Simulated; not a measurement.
# TiAu: magnetic states

Aim, for TiAu: find which magnetic order is lowest.

Method: DFT PBE, scalar-relativistic, plane waves, PAW for the base; runs at other levels say so in their headings and inputs.

## 1. Starting point

It takes space group P-6m2 (No. 187, hexagonal). Conventional cell: a = 2.986 Å, b = 2.986 Å, c = 4.554 Å, α = 90.00°, β = 90.00°, γ = 120.00°. Ti (site symmetry -6m2) has 6 Au at 2.86 Å and 6 Ti at 2.99 Å as nearest neighbours. Au (site symmetry -6m2) has 6 Ti at 2.86 Å and 6 Au at 2.99 Å as nearest neighbours.

Coordinates:

```cif
data_structure
_symmetry_space_group_name_H-M 'P 1'
_symmetry_Int_Tables_number 1
_cell_length_a 2.9865
_cell_length_b 2.9865
_cell_length_c 4.5540
_cell_angle_alpha 90.000
_cell_angle_beta 90.000
_cell_angle_gamma 120.000
_cell_volume 35.18
loop_
_atom_site_label
_atom_site_type_symbol
_atom_site_fract_x
_atom_site_fract_y
_atom_site_fract_z
_atom_site_occupancy
Ti1 Ti 0.00000 0.00000 0.00000 1
Au1 Au 0.33333 0.66667 0.50000 1
```

The structure comes from the Materials Project (structure only); it is used as listed.

## 2. The base input

input.yaml

```yaml
crystal:
  lattice:
    - [2.9864759274, 0.0, 0.0]
    - [-1.4932379637, 2.5863640209, 0.0]
    - [0.0, 0.0, 4.554018]
  atoms:
    - { symbol: Ti, position: [0.0, 0.0, 0.0], spin: 0.52 }
    - { symbol: Au, position: [0.33333333, 0.66666667, 0.5] }
basis:
  ecutwfc: 420
kpoints:
  mp_grid: { grid: [18, 18, 10] }
hamiltonian:
  xc: pbe
scf:
  occupations: { method: gaussian, width: 0.1 }
output:
  forces: true
  stress: true
  eigenvalues: true
  populations: true
  write_density: true
  write_potential: true
  elf: true
  volumetric_format: npy
magnetization:
  spin_polarized: true
```

Its results, from an earlier run: -7824.6618 eV/atom at zero smearing, pressure -0.75 GPa, largest force 0.000 eV/Å, no gap on the mesh, site moments Ti +0.57 μB, in 15 SCF cycles and 64 s.

## 3. Magnetic start with r2SCAN: no spin polarisation

input.yaml

```yaml
crystal:
  lattice:
    - [2.9864759274, 0.0, 0.0]
    - [-1.4932379637, 2.5863640209, 0.0]
    - [0.0, 0.0, 4.554018]
  atoms:
    - { symbol: Ti, position: [0.0, 0.0, 0.0] }
    - { symbol: Au, position: [0.3333333333, 0.6666666667, 0.5] }
basis:
  ecutwfc: 500
kpoints:
  mp_grid: { grid: [18, 18, 10] }
hamiltonian:
  xc: r2scan
scf:
  occupations: { method: gaussian, width: 0.1 }
  lower_state_search: "off"
output:
  forces: true
  stress: true
  eigenvalues: true
```

Started as:

```bash
dft run input.yaml --threads 1 --pin off --max-ram 2560MiB --backend cpu --events-out ev --progress --plain --runs-dir out
```

Log, cut to the lines that bear on the results:

```text
Warning: RAYON_NUM_THREADS=1 ignored (pool sized by the plan → 1); use --threads N
[...]
Pseudopotentials: kind: paw
Pseudopotential: Ti, paw, valence charge 12, recommended cutoff 500 eV (meta_gga), Ti.paw
Pseudopotential: Au, paw, valence charge 19, recommended cutoff 500 eV (meta_gga), Au.paw
Functional definition: r2SCAN
[...]
Crystal: 2 atoms, lattice volume = 35.176 Å³
Basis set: ecut = 500 eV, 905 PW (Γ), exchange–correlation on 96×96×144 points (64 copies of the dense FFT grid, shifted against one another)
Bands: 20, of which v1, the nominal top of the filled ones, is band 16 counted from 1 (15 counted from 0)
Symmetry: 12 space group operations
Space group: P-6m2 (ITA 187), of the structure as read, at distance tolerance 3.3e-5 Å
k-points: 222 of 3240 (time reversal used)
[...]
SCF iter   1: F=-15667.797681 eV  HF=-15668.180947 eV  |F-HF|=3.83e-1  |Δ(HF+E_count)|=         —  Δρ=2.62e-2  dr2=4.53e-1  dr2_τ=3.04e-2  ethr=1.77e-3  ⟨swp⟩=4.3  Hψ=17742  notcnv=0
[...]
SCF iter   9: F=-15668.152221 eV  HF=-15668.152221 eV  |F-HF|=2.58e-10  |Δ(HF+E_count)|=   1.66e-9  Δρ=1.88e-6  dr2=7.02e-10  dr2_τ=2.47e-11  ethr=3.23e-10  ⟨swp⟩=4.1  Hψ=13541  notcnv=0
[...]
SCF converged after 9 iterations
Free energy (F): -15668.152221 eV
[...]
E sigma→0 (E₀):  -15668.143468 eV
Entropy (-TS):   -0.017507 eV (-8.754 meV/atom)
Fermi energy:    16.685829 eV
[...]
--- Forces (eV/Å), atoms counted from 1 ---
  atom   1  Ti     0.00000000     0.00000000     0.00000000
  atom   2  Au     0.00000000     0.00000000     0.00000000
[...]
--- Stress (GPa, compression-positive) ---
       -2.390220       0.000000       0.000000
       -0.000000      -2.390220       0.000000
        0.000000       0.000000      -5.444528
  P = ⅓ Tr σ = -3.4083 GPa (-34.083 kbar)
--- Band table (eV; the first three rows and the last of 222) ---
  k-point 0: bands = ["-91.5039", "-42.8274", "-42.4002", "-42.2359", "-42.2359", "-18.1291", "-17.7341", "-17.7341", "7.7256", "10.2753", "11.7290", "11.7290", "12.7116", "12.7116", "15.7455", "16.7213", "17.5813", "17.5813", "18.9807", "18.9807"]
[...]
```

Run time: 36 s. Hardware: 1 thread of Arm Neoverse V1, shared host; peak memory 0.56 GiB.

Read-out: -7834.0717 eV/atom at zero smearing, pressure -3.41 GPa and no gap on the mesh.

## 4. Start: ferromagnetic, with r2SCAN

input.yaml, as its differences from that of step 3:

```diff
@@ -6,3 +6,3 @@
   atoms:
-    - { symbol: Ti, position: [0.0, 0.0, 0.0] }
+    - { symbol: Ti, position: [0.0, 0.0, 0.0], spin: 1.0 }
     - { symbol: Au, position: [0.3333333333, 0.6666666667, 0.5] }
@@ -21 +21,4 @@
   eigenvalues: true
+  populations: true
+magnetization:
+  spin_polarized: true
```

Started as:

```bash
dft run input.yaml --threads 1 --pin off --max-ram 2560MiB --backend cpu --events-out ev --progress --plain --runs-dir out
```

Log, cut to the lines that bear on the results:

```text
Warning: RAYON_NUM_THREADS=1 ignored (pool sized by the plan → 1); use --threads N
[...]
[... 4 set-up lines as earlier in the session ...]
[...]
Crystal: 2 atoms, lattice volume = 35.176 Å³
Basis set: ecut = 500 eV, 905 PW (Γ), exchange–correlation on 96×96×144 points (64 copies of the dense FFT grid, shifted against one another)
Bands: 20, of which v1, the nominal top of the filled ones, is band 16 counted from 1 (15 counted from 0)
[... 2 set-up lines as earlier in the session ...]
Magnetic group: BNS 187.209 (UNI 1439), of the structure as read, at distance tolerance 3.3e-5 Å
k-points: 222 of 3240 (time reversal used)
[...]
Absolute magnetization: 0.9782 μB (∫|ρ↑−ρ↓|, with the PAW one-centre terms)
Spin contamination: 0.0223 ħ² per cell (⟨S²⟩ above its minimum at these occupations)
Per-site moments (μB) at R_I (Å): [(0.7058375514211388, 1.1781755942446182), (0.006638061160923671, 1.1781755942446182)]
Free energy (F): -15668.251094 eV
[...]
E sigma→0 (E₀):  -15668.249036 eV
Entropy (-TS):   -0.004115 eV (-2.057 meV/atom)
Fermi energy:    16.677318 eV
[...]
--- Forces (eV/Å), atoms counted from 1 ---
  atom   1  Ti     0.00000000     0.00000000     0.00000000
  atom   2  Au     0.00000000     0.00000000     0.00000000
[...]
--- Stress (GPa, compression-positive) ---
       -2.115192      -0.000000       0.000000
        0.000000      -2.115192       0.000000
        0.000000       0.000000      -4.222289
  P = ⅓ Tr σ = -2.8176 GPa (-28.176 kbar)
--- Band table (eV; the first three rows and the last of 444) ---
[... band rows left out ...]
[...]
--- Löwdin populations: 2 sites ---
  site symbol       q [e]    m [muB]
     0     Ti     11.8396     0.9193
     1     Au     18.7844    -0.0205
  spilling = 0.012127 (of n_electrons = 31.000000)
```

Wall time 2.3 min (1 thread of Arm Neoverse V1, shared host); peak memory 0.71 GiB.

Read-out: -7834.1245 eV/atom at zero smearing, pressure -2.82 GPa and no gap on the mesh. Site moments in spheres: Ti +0.71 μB; cell moment 0.96 μB. The log warns that the state wasn't tested for a lower one.

## 5. The magnetic starts in order of energy with r2SCAN

All runs keep the base geometry. Energies are extrapolated to zero smearing. Site moments are spin moments in atom-centred spheres that scale with the neighbour distance.

```csv
start,ends,energy above the lowest (meV/atom),site moments (μB),gap on the mesh (eV),pressure (GPa),CPU time
ferromagnetic,ferromagnetic,0.00,Ti +0.71,metal,-2.8,2.3 min
no spin,non-magnetic (imposed),52.8,none,metal,-3.4,36 s
```

## 6. What came out

| quantity | value |
| --- | --- |
| lowest state with r2SCAN | ferromagnetic; moments Ti +0.71 μB; metal |

**Reading.** Lowest with r2SCAN: the ferromagnetic state (site moments Ti +0.71 μB); the best non-magnetic state lies 52.8 meV/atom higher. Only these starts were tried, so a lower state is not ruled out. Other magnetic orders or occupations could lie lower; they were not searched in full. The runs treat Au without spin-orbit coupling. 
